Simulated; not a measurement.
# AlFH5NSi: trial inputs and their diagnosis

Aim: try 3 inputs for AlFH5NSi as typed, read how each ends, and find what has to change.

Method: the settings change from run to run; program: unnamed code, Gaussian basis.

### Step 1. The relaxed structure

The structure was relaxed beforehand with PBE0-D4 in a triple-zeta def2 set.

SMILES `[F][AlH][NH][SiH3]`, 9 atoms, charge 0, spin multiplicity 1.

Atoms are counted from 1 here; the program's logs count them from 0.

Bond lengths: F1–Al2 1.650 Å, Al2–N3 1.771 Å, Al2–H5 1.567 Å, N3–Si4 1.727 Å, N3–H6 1.012 Å, Si4–H7 1.489 Å, Si4–H8 1.486 Å, Si4–H9 1.489 Å. Angles: F1–Al2–N3 117.2°, F1–Al2–H5 119.9°, N3–Al2–H5 123.0°, Al2–N3–Si4 128.3°, Al2–N3–H6 116.6°, Si4–N3–H6 115.1°, N3–Si4–H7 112.2°, N3–Si4–H8 106.9°, N3–Si4–H9 112.2°, H7–Si4–H8 109.1°, H7–Si4–H9 107.4°, H8–Si4–H9 109.0°.

### Step 2. Attempt 1

File in.yaml:

```yaml
crystal:
  periodic: [true, true, true]
  atoms:
    - {symbol: F, position_ang: [-1.352499, 2.745767, 0.794979]}
    - {symbol: Al, position_ang: [-0.342529, 1.704808, 0.008811]}
    - {symbol: N, position_ang: [-0.451170, -0.008960, 0.442318]}
    - {symbol: Si, position_ang: [0.463792, -1.332593, -0.185034]}
    - {symbol: H, position_ang: [0.655434, 2.250546, -1.069055]}
    - {symbol: H, position_ang: [-1.132159, -0.254720, 1.150004]}
    - {symbol: H, position_ang: [1.248496, -2.025503, 0.873838]}
    - {symbol: H, position_ang: [1.399756, -0.771979, -1.194333]}
    - {symbol: H, position_ang: [-0.400620, -2.353668, -0.838629]}
basis:
  gaussian: {orbitals: def2-SVP}
hamiltonian: {xc: {name: r2SCANh}, dispersion: d3bj}
```

Command:

```sh
> dft run in.yaml --threads 2 --pin off --events-out ev --progress --plain --max-ram 4352MiB
```

The log of the run:

```text
Error: YAML parse error: error: line 2 column 3: crystal: missing field `lattice` (a structure is typed as `lattice` and `atoms`, a molecule's as `atoms` in Å alone, or read from a run's directory, `checkpoint`)
 --> <input>:2:3
  |
1 | crystal:
2 |   periodic: [true, true, true]
  |   ^ crystal: missing field `lattice` (a structure is typed as `lattice` and `atoms`, a molecule's as `atoms` in Å alone, or read from a run's directory, `checkpoint`)
3 |   atoms:
4 |     - {symbol: F, position_ang: [-1.352499, 2.745767, 0.794979]}
  |
```

It took 0.05 s on 2 threads of Arm Neoverse V1, shared host.

Diagnosis: Refused before any calculation. The molecule is marked periodic without a cell. To mend it, set periodic to false, or give a lattice.

### Step 3. Attempt 2

File in.yaml:

```yaml
crystal:
  periodic: [false, false, false]
  atoms:
    - {symbol: F, position_ang: [-1.352499, 2.745767, 0.794979]}
    - {symbol: Al, position_ang: [-0.342529, 1.704808, 0.008811]}
    - {symbol: N, position_ang: [-0.451170, -0.008960, 0.442318]}
    - {symbol: Si, position_ang: [0.463792, -1.332593, -0.185034]}
    - {symbol: H, position_ang: [0.655434, 2.250546, -1.069055]}
    - {symbol: H, position_ang: [-1.132159, -0.254720, 1.150004]}
    - {symbol: H, position_ang: [1.248496, -2.025503, 0.873838]}
    - {symbol: H, position_ang: [1.399756, -0.771979, -1.194333]}
    - {symbol: H, position_ang: [-0.400620, -2.353668, -0.838629]}
basis:
  gaussian: {orbitals: "6-31G*", final_grid: {core_spheres: 1, valence_spheres: 1, degree: 5}}
total_charge: -1
magnetization: {spin_polarized: true, initial_magnetization: 1}
hamiltonian: {xc: {name: r2SCAN}}
```

Same command.

The log of the run:

```text
Functional definition: r2SCAN
  name "r2SCAN"
  cite "Furness, Kaplan, Ning, Perdew & Sun, J. Phys. Chem. Lett. 11, 8208 (2020) doi:10.1021/acs.jpclett.0c02405"
  cite "Furness, Kaplan, Ning, Perdew & Sun, J. Phys. Chem. Lett. 11, 9248 (2020) doi:10.1021/acs.jpclett.0c03077"
  parent r2scan
  parameter k0 = 0.174
  parameter k1 = 0.065
  parameter a1 = 4.9479
  exchange = r2scan_x(k0 = k0, k1 = k1, a1 = a1)
  correlation = r2scan_c
942 factors; their error is unknown
mean field evaluation 1: about -18755.6478 eV, gradient 3.1e1 eV
mean field evaluation 2: about -18729.6111 eV, gradient 7.2e1 eV
mean field evaluation 4: about -18760.0437 eV, gradient 6.8e0 eV
mean field evaluation 8: about -18760.3899 eV, gradient 3.5e-1 eV
mean field evaluation 16: about -18727.2499 eV, gradient 7.4e-1 eV
mean field -18727.26339939 eV, -688.2142361324 hartree, gradient 7.5e-5 eV, S^2 0.764651; 0 other end points of the search recorded, 0 dependent functions left out
reference -18727.26345718 eV, -688.2142382563 hartree; 25, 24 occupied and 53, 54 virtual orbitals, 942 factors
Total energy: -18727.26345718 eV, -688.2142382563 hartree
```

It took 2.1 s on 2 threads of Arm Neoverse V1, shared host.

Diagnosis: The run converged, but a converged run isn't a right one. The integration grid is far too coarse. It also asks for charge -1 and multiplicity 2, another species or state than the molecule above. Its energy carries the error of the grid. Fix: drop final_grid and take the default grid, and set charge and spin to those of the species named.

### Step 4. Attempt 3

File in.yaml:

```yaml
crystal:
  periodic: [false, false, false]
  atoms:
    - {symbol: F, position_ang: [-2.975499, 6.040688, 1.748954]}
    - {symbol: Al, position_ang: [-0.753563, 3.750578, 0.019383]}
    - {symbol: N, position_ang: [-0.992573, -0.019713, 0.973099]}
    - {symbol: Si, position_ang: [1.020342, -2.931705, -0.407074]}
    - {symbol: H, position_ang: [1.441955, 4.951200, -2.351921]}
    - {symbol: H, position_ang: [-2.490751, -0.560383, 2.530010]}
    - {symbol: H, position_ang: [2.746692, -4.456106, 1.922444]}
    - {symbol: H, position_ang: [3.079462, -1.698354, -2.627532]}
    - {symbol: H, position_ang: [-0.881364, -5.178069, -1.844983]}
basis:
  gaussian: {orbitals: def2-SVPD}
hamiltonian: {xc: {name: PBE0-DH}}
accuracy: high
scf: {lower_state_search: off}
output: {forces: true}
```

The command is unchanged.

The log of the run (excerpt; [...] marks lines left out):

```text
Functional definition: PBE0-DH
  name "PBE0-DH"
  cite "Brémond & Adamo, J. Chem. Phys. 135, 024106 (2011) doi:10.1063/1.3604569"
  cite "Perdew, Burke & Ernzerhof, Phys. Rev. Lett. 77, 3865 (1996) doi:10.1103/PhysRevLett.77.3865"
[...]
2533 factors; integrals over basis functions are off by at most 5.2e-8 eV
[...]
mean field -18706.26526561 eV, -687.4425689493 hartree, gradient 5.4e-8 eV, S^2 0.000000; 0 other end points of the search recorded, 0 dependent functions left out; unrestricted orbitals would lower it
12 core orbitals not correlated: weight in the atoms' cores, before any rotation towards them, 1.000 or more for the frozen orbitals, at most 0.000 for the correlated occupied ones
reference -18706.26526948 eV, -687.4425690915 hartree; 12, 12 occupied and 107, 107 virtual orbitals, 2533 factors
second order -34.72524979 eV of doubles, -0.00000000 eV of singles
[...]
Atom 0 at    -2.975499     6.040688     1.748954 Å, force     0.549927    -0.603896    -0.421032 eV/Å
Atom 1 at    -0.753563     3.750578     0.019383 Å, force    -0.400334     0.589510     0.277565 eV/Å
Atom 2 at    -0.992573    -0.019713     0.973099 Å, force    -1.865061    -0.717925     1.948010 eV/Å
Atom 3 at     1.020342    -2.931705    -0.407074 Å, force     0.707717    -0.809762    -0.528435 eV/Å
Atom 4 at     1.441955     4.951200    -2.351921 Å, force    -0.181294    -0.012165     0.178619 eV/Å
Atom 5 at    -2.490751    -0.560383     2.530010 Å, force     1.999681     0.731201    -2.079993 eV/Å
Atom 6 at     2.746692    -4.456106     1.922444 Å, force    -0.602795     0.548536    -0.783326 eV/Å
Atom 7 at     3.079462    -1.698354    -2.627532 Å, force    -0.840264    -0.520678     0.909575 eV/Å
Atom 8 at    -0.881364    -5.178069    -1.844983 Å, force     0.632424     0.795180     0.499017 eV/Å
Dipole moment:     0.321874    -0.892306    -0.150636 e Å
Checks for a lower state left out: starts, cluster_reference, orbital_swaps, neighbouring_geometries, increment
```

Run time: 35 s. Hardware: 2 threads of Arm Neoverse V1, shared host; peak memory 0.65 GiB.

**Diagnosis.** It ended without an error, which proves nothing about the input. The geometry is stretched to more than twice its size. The shortest distance is 2.23 Å (N3–H6), against 1.01 Å in the relaxed molecule. Its energy is no property of the relaxed molecule. Fix: use the relaxed coordinates.

### Step 5. How the tries ended

| attempt | level | ended | cause | time |
| --- | --- | --- | --- | --- |
| 1 | r2SCANh/def2-SVP | refused | the molecule is marked periodic without a cell | 0.05 s |
| 2 | r2SCAN/6-31G* | converged | the integration grid is far too coarse | 2.1 s |
| 3 | PBE0-DH/def2-SVPD | converged | the geometry is stretched to more than twice its size | 35 s |

**Reading.** 1 refused, 2 converged. A refusal costs next to no computing time. The dangerous case is the input that converges on a wrong geometry, charge, spin, basis or grid: often only a look at the input shows it.
